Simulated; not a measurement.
CrAuS2 under changes of volume

One of the cells (19.299 Å³/atom); the others are scaled copies at fixed shape and fractional positions:

```xyz
4
Lattice="1.7706 1.0223 7.1080 -1.7706 1.0223 7.1080 0.0000 -2.0445 7.1080" Properties=species:S:1:pos:R:3 pbc="T T T"
Au    0.0000    0.0000    0.0000
Cr    0.0000    0.0000   10.6620
S     0.0000    0.0000    2.2962
S     0.0000    0.0000   19.0279
```

The cell comes from a database or a generator and needn't be the stable form of this composition.

```yaml
Program: an electronic-structure code
Functional: PBEsol
Potentials_or_basis: all-electron LAPW, scalar-relativistic
Cutoff: 315 eV (chosen from the basis error)
Basis_error_allowed: 0.001 eV/atom
k_mesh: 9 × 9 × 9
Occupations: fermi-dirac, width 0.05 eV
Spin: collinear spin, ferromagnetic start
Starting_moments: "[0.0, 3.0, 0.0, 0.0] μB"
```

```csv
volume (Å³/atom),energy over the lowest point (meV/atom),pressure (GPa),gap on the mesh (eV),largest force (eV/Å)
18.141,3.13,2.5,0.36,0.312
18.527,0.00,0.1,0.43,0.286
18.913,2.23,-2.0,0.49,0.264
19.299,9.22,-3.8,0.54,0.246
19.685,20.43,-5.5,0.59,0.232
20.071,35.38,-6.9,0.64,0.220
20.457,?,?,?,?
```

What does the run at 20.457 Å³/atom give?

Energy over the lowest point 53.66 meV/atom; pressure -8.2 GPa; gap on the mesh 0.64 eV; largest force 0.212 eV/Å.

Worked out: A Birch-Murnaghan fit of order 3 (a polynomial in V^(-2/3)) to the other rows has its minimum at 18.55 Å³/atom with B0 = V·E''(V) = 106 GPa and B' = 4.8 at fixed shape and positions, which overstates the stiffness. It gives 53.65 meV/atom at 20.457 Å³/atom, against the run's 53.66, and -dE/dV = -8.2 GPa, against -8.2. A straight line through the other rows of the gap, of slope 2.73 eV per unit of ln V, extrapolates to 0.70 eV, against the run's 0.64.

Energies are extrapolated to zero smearing.

Caveats: spin-orbit coupling is left out, which moves the levels of the heavy elements; an odd mesh through Γ misses points on the zone boundary, where band edges often lie; a cell with one magnetic atom can't hold antiferromagnetic order, which such compounds often take.

Run times: 7 timed runs behind this (PBEsol single point; inputs of 4 atoms) needed 45 to 52 s of wall time each (median 49 s), on 4 threads of Arm Neoverse V2. Launch command: `dft run input.yaml --threads 4 --pin off --max-ram 12288MiB --backend cpu --events-out ev --progress --plain --runs-dir out`. The hosts were shared, so the times are rough. The program was a development build.
